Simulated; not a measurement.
BiTe: equation of state with LDA

BiTe:

```
CELL_PARAMETERS angstrom
2.42271 1.39875 3.31729
-2.42271 1.39875 3.31729
0.00000 -2.79750 3.31729
ATOMIC_POSITIONS crystal
Bi 0.50000 0.50000 0.50000
Te 0.00000 0.00000 0.00000
```

The cell comes from a database or a generator and needn't be the stable form of this composition.

```json
{
 "Program": "unnamed code",
 "Task": "equation of state",
 "Functional": "LDA",
 "Potentials or basis": "all-electron LAPW, scalar-relativistic",
 "Basis error allowed": "0.001 eV/atom",
 "k mesh": "7 × 7 × 7",
 "Occupations": "fermi-dirac, width 0.05 eV",
 "Spin": "no spin polarisation"
}
```

```json
{
  "Equilibrium volume": "31.50 Å³/atom (rough: see the caveat)",
  "Bulk modulus at fixed shape and positions": "58 GPa (rough)"
}
```

Energy against volume, from the lowest point:
```csv
volume (Å³/atom),energy (meV/atom)
31.701,0.00
32.376,3.96
33.050,12.43
33.725,24.89
34.399,40.90
35.074,60.06
35.748,82.00
```

All runs of the series together: 97 s on 1 thread of Arm Neoverse V1, on a shared host.

Caveat: the minimum lies near or beyond the end of the volumes run; the cell was scaled at fixed shape and fractional positions, which overstates the stiffness of a crystal with free parameters, most of all of layers and chains.
